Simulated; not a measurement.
# C(001) (P6_3/mmc bulk, slab 5 Å thick) with one C vacancy in a 2 × 2 cell: relaxation and tunnelling images

Aim: relax C(001) (P6_3/mmc bulk, slab 5 Å thick) with one C vacancy in a 2 × 2 cell, then simulate its STM images at several biases.

A COD entry behind a cell of this session may itself be a prediction, so a difference from it is no test against experiment.

Method: DFT PBE, scalar-relativistic, plane waves, PAW.

### 1 The starting structure

Symmetry: P3m1, No. 156, trigonal system. The conventional cell has a = 5.044 Å, b = 5.044 Å, c = 24.633 Å, α = 90.00°, β = 90.00°, γ = 120.00°. C (site symmetry 3m) is surrounded by 3 C at 1.54 Å. C (site symmetry m) is surrounded by 3 C at 1.54 Å. Around C (site symmetry m) lie 4 C at 1.54 Å. C (site symmetry 3m) is surrounded by 4 C at 1.54 Å. Only part of the 11 independent sites is listed.

Coordinates:

```cif
data_structure
_symmetry_space_group_name_H-M 'P 1'
_symmetry_Int_Tables_number 1
_cell_length_a 5.0442
_cell_length_b 5.0442
_cell_length_c 24.6334
_cell_angle_alpha 90.000
_cell_angle_beta 90.000
_cell_angle_gamma 120.000
_cell_volume 542.80
loop_
_atom_site_label
_atom_site_type_symbol
_atom_site_fract_x
_atom_site_fract_y
_atom_site_fract_z
_atom_site_occupancy
C1 C 0.33333 0.16667 0.40595 1
C2 C 0.33333 0.66667 0.40595 1
C3 C 0.83333 0.16667 0.40595 1
C4 C 0.83333 0.66667 0.40595 1
C5 C 0.16667 0.33333 0.42685 1
C6 C 0.16667 0.83333 0.42685 1
C7 C 0.66667 0.33333 0.42685 1
C8 C 0.66667 0.83333 0.42685 1
C9 C 0.16667 0.33333 0.48955 1
C10 C 0.16667 0.83333 0.48955 1
C11 C 0.66667 0.33333 0.48955 1
C12 C 0.66667 0.83333 0.48955 1
C13 C 0.33333 0.16667 0.51045 1
C14 C 0.33333 0.66667 0.51045 1
C15 C 0.83333 0.16667 0.51045 1
C16 C 0.83333 0.66667 0.51045 1
C17 C 0.33333 0.16667 0.57315 1
C18 C 0.33333 0.66667 0.57315 1
C19 C 0.83333 0.16667 0.57315 1
C20 C 0.83333 0.66667 0.57315 1
C21 C 0.16667 0.33333 0.59405 1
C22 C 0.16667 0.83333 0.59405 1
C23 C 0.66667 0.33333 0.59405 1
```


### 2 Relaxing the atoms

Contents of input.yaml:

```yaml
crystal:
  lattice:
    - [5.04419768, 0.0, 0.0]
    - [-2.52209884, 4.36840334, 0.0]
    - [0.0, 0.0, 24.6334251376]
  atoms:
    - { symbol: C, position: [0.333333335, 0.166666665, 0.405952479] }
    - { symbol: C, position: [0.333333335, 0.666666665, 0.405952479] }
    - { symbol: C, position: [0.833333335, 0.166666665, 0.405952479] }
    - { symbol: C, position: [0.833333335, 0.666666665, 0.405952479] }
    - { symbol: C, position: [0.166666665, 0.333333335, 0.4268519311] }
    - { symbol: C, position: [0.166666665, 0.833333335, 0.4268519311] }
    - { symbol: C, position: [0.666666665, 0.333333335, 0.4268519311] }
    - { symbol: C, position: [0.666666665, 0.833333335, 0.4268519311] }
    - { symbol: C, position: [0.166666665, 0.333333335, 0.4895502785] }
    - { symbol: C, position: [0.166666665, 0.833333335, 0.4895502785] }
    - { symbol: C, position: [0.666666665, 0.333333335, 0.4895502785] }
    - { symbol: C, position: [0.666666665, 0.833333335, 0.4895502785] }
    - { symbol: C, position: [0.333333335, 0.166666665, 0.5104497215] }
    - { symbol: C, position: [0.333333335, 0.666666665, 0.5104497215] }
    - { symbol: C, position: [0.833333335, 0.166666665, 0.5104497215] }
    - { symbol: C, position: [0.833333335, 0.666666665, 0.5104497215] }
    - { symbol: C, position: [0.333333335, 0.166666665, 0.5731480689] }
    - { symbol: C, position: [0.333333335, 0.666666665, 0.5731480689] }
    - { symbol: C, position: [0.833333335, 0.166666665, 0.5731480689] }
    - { symbol: C, position: [0.833333335, 0.666666665, 0.5731480689] }
    - { symbol: C, position: [0.166666665, 0.333333335, 0.594047521] }
    - { symbol: C, position: [0.166666665, 0.833333335, 0.594047521] }
    - { symbol: C, position: [0.666666665, 0.333333335, 0.594047521] }
basis:
  ecutwfc: 600.0
  fft_grid_basis: typed
kpoints:
  mp_grid: { grid: [6, 6, 1] }
hamiltonian:
  xc: pbe
  pseudopotentials: { kind: paw }
scf:
  occupations: { method: gaussian, width: 0.1 }
output:
  forces: true
  eigenvalues: true
efield:
  axis: 3
  dipole_correction: true
  ramp_width: 0.04
relax:
  adjacent_minimum: "off"
  f_tol: 0.04
  max_steps: 40
  constraints: [{ sites: [0, 1, 2, 3, 4, 5, 6, 7] }]
```

Started as:

```bash
dft run input.yaml --threads 4 --pin off --max-ram 8847MiB --backend cpu --events-out ev --progress --plain --runs-dir out
```

Standard output:

```text
Warning: RAYON_NUM_THREADS=4 ignored (pool sized by the plan → 4); use --threads N
Engine: dft, aarch64-unknown-linux-gnu
Pseudopotentials: kind: paw
Pseudopotential: C, paw, valence charge 4, recommended cutoff 420 eV (normal), C.paw
Functional definition: PBE
  parameter kappa = 0.804
  parameter beta = 0.06672455060314922
  exchange = pbe_x(kappa = kappa, mu = beta*pi^2/3)
  correlation = pbe_c(beta = beta)
Crystal: 23 atoms, lattice volume = 542.800 Å³
Basis set: ecut = 600 eV, 18009 PW (Γ), exchange–correlation on 90×90×400 points (8 copies of the dense FFT grid, shifted against one another)
Bands: 69, of which v1, the nominal top of the filled ones, is band 46 counted from 1 (45 counted from 0)
Symmetry: 6 space group operations
Space group: P3m1 (ITA 156), of the structure as read, at distance tolerance 8.2e-5 Å
k-points: 7 of 36 (time reversal used)
Non-local potential: C, projectors of the file, l = 0: 2, l = 1: 2, l = 2: 1
PAW form: soft (Blöchl's): semilocal exchange-correlation on the pseudo side does not see the compensation charge
PAW one-centre angular grid: C, 110 points (default); XC on 64 Gauss nodes
Initial density: superposition of atomic densities (neutral atoms: chi_scale 0, normalization atom), corrected by the library's trained network
Initial wavefunctions: pseudopotential atomic-orbital guess
Functional: x = pbe(κ = 0.804, μ = 0.2195149727645171), c = pbe(β = 0.06672455060314922)
SCF iter   1: F=—  HF=-5749.202348 eV  |F-HF|=—  |Δ(HF+E_count)|=         —  Δρ=2.02e-2  dr2=1.70e1  ethr=1.77e-3  p=0.169 e·Å  D=5.62e-2 V/Å  ΔV_dip=-1.39 eV  dr2_dipole=5.24e0  V_vac-E_F(+/−)=5.39/6.78 eV  ⟨swp⟩=15.7  Hψ=3995  notcnv=0  defer=59
efield: sawtooth ramp at fractional position 0.9800 (placed from the atoms, in the widest stretch of the axis that holds none; the zero of the levels goes with the place), width 0.0400; the density the first Hamiltonian is built on has a dipole p = 0.169 e·Å; the dipole correction subtracts the counter field D = 5.62e-2 V/Å, which shifts the + side's vacuum level by -1.39 eV against the − side's; the planar-averaged density in the ramp window peaks in size at 5.6e-6 e/Å³
preconditioner: auto → LDOS  [metal: Δε(μ)=0.045 eV  Ē_g=14.381 eV  σ=0.100 eV  W_gap=0.25  n_scr=80 (ndim 8)  ℏωp=15.3 eV  f_vac=0.670  D(μ)=17.33/eV (n_scr^D=108)  β→1.0]
SCF iter   2: F=—  HF=-5748.900750 eV  |F-HF|=—  |Δ(HF+E_count)|=   3.02e-1  Δρ=1.24e-2  dr2=5.85e0  ethr=1.77e-3  p=0.037 e·Å  D=1.25e-2 V/Å  ΔV_dip=-0.31 eV  dr2_dipole=1.66e0  V_vac-E_F(+/−)=5.98/6.29 eV  ⟨swp⟩=2.4  Hψ=714  notcnv=0  defer=105
SCF iter   3: F=—  HF=-5748.824261 eV  |F-HF|=—  |Δ(HF+E_count)|=   7.65e-2  Δρ=3.16e-3  dr2=1.38e-1  ethr=1.77e-3  p=0.064 e·Å  D=2.14e-2 V/Å  ΔV_dip=-0.53 eV  dr2_dipole=2.18e-2  V_vac-E_F(+/−)=5.72/6.24 eV  ⟨swp⟩=1.4  Hψ=380  notcnv=0  defer=105
SCF iter   4: F=—  HF=-5748.817378 eV  |F-HF|=—  |Δ(HF+E_count)|=   6.88e-3  Δρ=2.80e-3  dr2=2.30e-1  ethr=1.51e-4  p=0.033 e·Å  D=1.09e-2 V/Å  ΔV_dip=-0.27 eV  dr2_dipole=5.59e-2  V_vac-E_F(+/−)=5.75/6.02 eV  ⟨swp⟩=2.3  Hψ=565  notcnv=0  defer=109
SCF iter   5: F=—  HF=-5748.813778 eV  |F-HF|=—  |Δ(HF+E_count)|=   3.60e-3  Δρ=1.48e-3  dr2=3.82e-2  ethr=1.51e-4  p=0.024 e·Å  D=8.12e-3 V/Å  ΔV_dip=-0.20 eV  dr2_dipole=6.75e-3  V_vac-E_F(+/−)=5.74/5.94 eV  ⟨swp⟩=1.1  Hψ=375  notcnv=0  defer=109
SCF iter   6: F=—  HF=-5748.812022 eV  |F-HF|=—  |Δ(HF+E_count)|=   1.76e-3  Δρ=6.76e-4  dr2=1.02e-2  ethr=4.15e-5  p=0.015 e·Å  D=5.06e-3 V/Å  ΔV_dip=-0.12 eV  dr2_dipole=2.24e-3  V_vac-E_F(+/−)=5.73/5.86 eV  ⟨swp⟩=1.4  Hψ=486  notcnv=0  defer=109
SCF iter   7: F=—  HF=-5748.811610 eV  |F-HF|=—  |Δ(HF+E_count)|=   4.12e-4  Δρ=2.80e-4  dr2=1.23e-3  ethr=1.10e-5  p=0.017 e·Å  D=5.65e-3 V/Å  ΔV_dip=-0.14 eV  dr2_dipole=3.13e-6  V_vac-E_F(+/−)=5.74/5.88 eV  ⟨swp⟩=1.4  Hψ=420  notcnv=0  defer=109
SCF iter   8: F=—  HF=-5748.811496 eV  |F-HF|=—  |Δ(HF+E_count)|=   1.14e-4  Δρ=1.32e-4  dr2=5.17e-4  ethr=1.34e-6  p=0.020 e·Å  D=6.82e-3 V/Å  ΔV_dip=-0.17 eV  dr2_dipole=1.58e-4  V_vac-E_F(+/−)=5.74/5.91 eV  ⟨swp⟩=2.7  Hψ=685  notcnv=0  defer=108
SCF iter   9: F=-5748.811473 eV  HF=-5748.811480 eV  |F-HF|=7.29e-6  |Δ(HF+E_count)|=   1.55e-5  Δρ=3.86e-5  dr2=1.25e-5  ethr=4.35e-8  p=0.022 e·Å  D=7.35e-3 V/Å  ΔV_dip=-0.18 eV  dr2_dipole=7.32e-8  V_vac-E_F(+/−)=5.74/5.92 eV  ⟨swp⟩=27.9  Hψ=4227  notcnv=0
SCF 1 converged in 9 iterations: F = -5748.811473 eV  dr2 = 1.25e-5
relax step   1: F+E_penalty+E_count = -5748.81147299 eV  Δ(F+E_penalty+E_count) = +0.000e0 eV  max|allowed force component| = 3.835e0 eV/Å  Δτ_max = 0.0000 Å  (9 SCF iters, dr2 threshold 4.00e-5 eV, accepted)
[... from here on, the SCF cycles and remarks between the steps are left out ...]
relax step   2: F+E_penalty+E_count = -5750.06807384 eV  Δ(F+E_penalty+E_count) = -1.257e0 eV  max|allowed force component| = 2.217e0 eV/Å  Δτ_max = 0.0952 Å  (8 SCF iters, dr2 threshold 1.00e-4 eV, accepted)
relax step   3: F+E_penalty+E_count = -5750.54541859 eV  Δ(F+E_penalty+E_count) = -4.773e-1 eV  max|allowed force component| = 8.987e-1 eV/Å  Δτ_max = 0.1041 Å  (8 SCF iters, dr2 threshold 1.00e-4 eV, accepted)
relax step   4: F+E_penalty+E_count = -5750.65598295 eV  Δ(F+E_penalty+E_count) = -1.106e-1 eV  max|allowed force component| = 6.381e-1 eV/Å  Δτ_max = 0.0588 Å  (7 SCF iters, dr2 threshold 1.00e-4 eV, accepted)
relax step   5: F+E_penalty+E_count = -5750.72877137 eV  Δ(F+E_penalty+E_count) = -7.279e-2 eV  max|allowed force component| = 5.109e-1 eV/Å  Δτ_max = 0.1315 Å  (8 SCF iters, dr2 threshold 6.69e-5 eV, accepted)
relax step   6: F+E_penalty+E_count = -5750.74921163 eV  Δ(F+E_penalty+E_count) = -2.044e-2 eV  max|allowed force component| = 6.897e-1 eV/Å  Δτ_max = 0.1765 Å  (8 SCF iters, dr2 threshold 1.00e-4 eV, accepted)
relax step   7: F+E_penalty+E_count = -5750.79768301 eV  Δ(F+E_penalty+E_count) = -4.847e-2 eV  max|allowed force component| = 1.085e0 eV/Å  Δτ_max = 0.1450 Å  (7 SCF iters, dr2 threshold 1.00e-4 eV, accepted)
relax step   8: F+E_penalty+E_count = -5750.86636404 eV  Δ(F+E_penalty+E_count) = -6.868e-2 eV  max|allowed force component| = 2.400e-1 eV/Å  Δτ_max = 0.0543 Å  (6 SCF iters, dr2 threshold 1.00e-4 eV, accepted)
relax step   9: F+E_penalty+E_count = -5750.86800387 eV  Δ(F+E_penalty+E_count) = -1.640e-3 eV  max|allowed force component| = 8.782e-2 eV/Å  Δτ_max = 0.0098 Å  (7 SCF iters, dr2 threshold 3.60e-6 eV, accepted)
relax step  10: F+E_penalty+E_count = -5750.86863611 eV  Δ(F+E_penalty+E_count) = -6.322e-4 eV  max|allowed force component| = 6.128e-3 eV/Å  Δτ_max = 0.0058 Å  (9 SCF iters, accepted)
SCF converged after 9 iterations
Free energy (F): -5750.868636 eV
Harris-Foulkes:  -5750.868636 eV  (|F-HF|=1.89e-8)
Internal energy: -5750.817634 eV  (E = F + TS)
E sigma→0 (E₀):  -5750.843135 eV
Entropy (-TS):   -0.051002 eV (-2.217 meV/atom)
Fermi energy:    -0.921179 eV
Dipole field:    D = 0.038155 V/Å  (p = 0.114453 e·Å, saw-weighted, corrected)
Work function:   Φ+ = 5.0586 eV   Φ− = 5.9985 eV
Levels:          The Fermi level and band energies are counted from a zero that moves with the ramp; work functions are not
--- Per-component energies (eV) ---
  E_band       = -878.464557
  E_kinetic    = 2046.916582
  E_local      = -81093.238002  (includes V_loc(G=0)·N_el)
  E_nonlocal   = 616.788145
  E_hartree    = 39527.337763
  E_xc         = -1096.014405
  E_vxc        = -1357.824780  (∫ρ·V_xc dr)
  E_paw        = -2276.253263  (= ΣΔE_a)
  E_vpaw       = -145.718882  (= ΣTr[D̂ρ^β])
  E_aug_tail   = 0.000027  (compensation charges beyond the density's cutoff)
  E_efield     = 0.002183  (sawtooth field / dipole correction)
  E_vefield    = -0.064886  (∫n·V_field dr)
  E_ewald      = 36523.643336
  E_smearing   = -0.051002  (= −TS)
  E_closure    = 0.000000  (closes the sum)
  Σ components = -5750.868636   (vs F -5750.868636, Δ=0.00e0)
--- Forces (eV/Å), atoms counted from 1 ---
  atom   1  C      0.00000000     0.00000000     4.07694378
  atom   2  C     -0.12702317    -0.07333686     4.41057619
  atom   3  C      0.00000000     0.14667372     4.41057619
  atom   4  C      0.12702317    -0.07333686     4.41057619
  atom   5  C     -0.14873987     0.08587501    -4.70569999
  atom   6  C     -0.00000000    -0.17175001    -4.70569999
  atom   7  C      0.14873987     0.08587501    -4.70569999
  atom   8  C     -0.00000000    -0.00000000    -3.17005061
  atom   9  C     -0.00362605     0.00209350    -0.00175364
  atom  10  C     -0.00000000    -0.00418700    -0.00175364
  atom  11  C      0.00362605     0.00209350    -0.00175364
  atom  12  C      0.00000000    -0.00000000    -0.00133697
  atom  13  C      0.00000000     0.00000000     0.00280574
  atom  14  C     -0.00165732    -0.00095685    -0.00455456
  atom  15  C      0.00000000     0.00191371    -0.00455456
  atom  16  C      0.00165732    -0.00095685    -0.00455456
  atom  17  C      0.00000000     0.00000000     0.00048055
  atom  18  C     -0.00530732    -0.00306418     0.00265188
  atom  19  C      0.00000000     0.00612836     0.00265188
  atom  20  C      0.00530732    -0.00306418     0.00265188
  atom  21  C     -0.00238236     0.00137546    -0.00411779
  atom  22  C      0.00000000    -0.00275091    -0.00411779
  atom  23  C      0.00238236     0.00137546    -0.00411779
  max |Σ_I F_I| component: 1.49e-4 eV/Å
--- Band table (eV; the first three rows and the last of 7) ---
  k-point 0: bands = ["-21.6854", "-19.7692", "-18.0982", "-16.7850", "-16.7850", "-16.4356", "-15.3317", "-15.0560", "-15.0560", "-14.7373", "-14.7373", "-13.9751", "-13.5156", "-13.3318", "-13.3318", "-12.5246", "-12.5246", "-11.9668", "-11.5917", "-11.5917", "-11.5718", "-7.9057", "-7.7113", "-7.7113", "-7.3822", "-7.2132", "-7.1618", "-7.1618", "-6.2394", "-6.2394", "-5.9024", "-5.4360", "-5.2794", "-5.2794", "-4.8054", "-4.8054", "-4.7333", "-4.6320", "-3.6168", "-3.6168", "-2.7890", "-1.6949", "-1.6949", "-1.5147", "-1.5147", "-1.1305", "-0.6810", "-0.6810", "1.0496", "1.0496", "1.2100", "2.6283", "3.7560", "4.0419", "4.0419", "4.4674", "4.5893", "4.8034", "5.0458", "5.0458", "5.5065", "5.6068", "5.6068", "5.7766", "6.0622", "6.0622", "6.1344", "6.2931", "6.6106"]
[... 3 lines left out ...]
--- Relaxed structure (10 steps of the walk, 10 accepted, 0 SCFs on fresh bases) ---
  F+E_penalty+E_count = -5750.86863611 eV   max|allowed force component| = 6.128e-3 eV/Å
  atoms:
    - { symbol: C, position: [0.33333333333333337, 0.16666666666666663, 0.405952479] }
    - { symbol: C, position: [0.33333333333333337, 0.6666666666666666, 0.405952479] }
    - { symbol: C, position: [0.8333333333333335, 0.16666666666666663, 0.405952479] }
    - { symbol: C, position: [0.8333333333333333, 0.6666666666666666, 0.405952479] }
    - { symbol: C, position: [0.16666666666666663, 0.33333333333333326, 0.4268519311] }
    - { symbol: C, position: [0.16666666666666669, 0.8333333333333333, 0.4268519311] }
    - { symbol: C, position: [0.6666666666666666, 0.33333333333333326, 0.4268519311] }
    - { symbol: C, position: [0.6666666666666667, 0.8333333333333333, 0.4268519311] }
    - { symbol: C, position: [0.16779294901557074, 0.33220705098442915, 0.49676155673793815] }
    - { symbol: C, position: [0.1677929490155708, 0.8355858980311415, 0.49676155673793815] }
    - { symbol: C, position: [0.6644141019688585, 0.33220705098442915, 0.49676155673793815] }
    - { symbol: C, position: [0.6666666666666667, 0.8333333333333333, 0.4958649442851918] }
    - { symbol: C, position: [0.33333333333333337, 0.16666666666666663, 0.5074359430156044] }
    - { symbol: C, position: [0.33652543699777643, 0.6682627184988883, 0.5161498699980347] }
    - { symbol: C, position: [0.8317372815011119, 0.16347456300222363, 0.5161498699980347] }
    - { symbol: C, position: [0.8317372815011119, 0.6682627184988883, 0.5161498699980347] }
    - { symbol: C, position: [0.33333333333333337, 0.16666666666666663, 0.5982230022572715] }
    - { symbol: C, position: [0.3093686795702076, 0.6546843397851038, 0.5826251307669357] }
    - { symbol: C, position: [0.8453156602148963, 0.19063132042979242, 0.5826251307669357] }
    - { symbol: C, position: [0.8453156602148963, 0.6546843397851038, 0.5826251307669357] }
    - { symbol: C, position: [0.16791838012213492, 0.3320816198778651, 0.5996897774864575] }
    - { symbol: C, position: [0.1679183801221349, 0.8358367602442697, 0.5996897774864575] }
    - { symbol: C, position: [0.6641632397557302, 0.3320816198778651, 0.5996897774864575] }
```

Wall time 1.8 min (4 threads of Arm Neoverse V2, shared host); peak memory 1.7 GiB.

Relaxation path:

| step | E - E(step 1) (eV/cell) | largest force component (eV/Å) |
| --- | --- | --- |
| 1 | 0.0000 | 3.8347 |
| 2 | -1.2566 | 2.2171 |
| 3 | -1.7339 | 0.8987 |
| 4 | -1.8445 | 0.6381 |
| 5 | -1.9173 | 0.5109 |
| 6 | -1.9377 | 0.6897 |
| 7 | -1.9862 | 1.0852 |
| 8 | -2.0549 | 0.2400 |
| 9 | -2.0565 | 0.0878 |
| 10 | -2.0572 | 0.0061 |

Step 1 is the start.

A dipole layer in the vacuum cancels the field that periodic copies would set up if the slab's two faces differ.

Atoms 1, 2, 3, 4, 5, 6, 7, 8, counted from 1, stay fixed.

This gives work function 5.06 eV (top face), 6.00 eV (bottom face); dipole along +c 0.114 e·Å per cell.

[end of part 1 of 2]
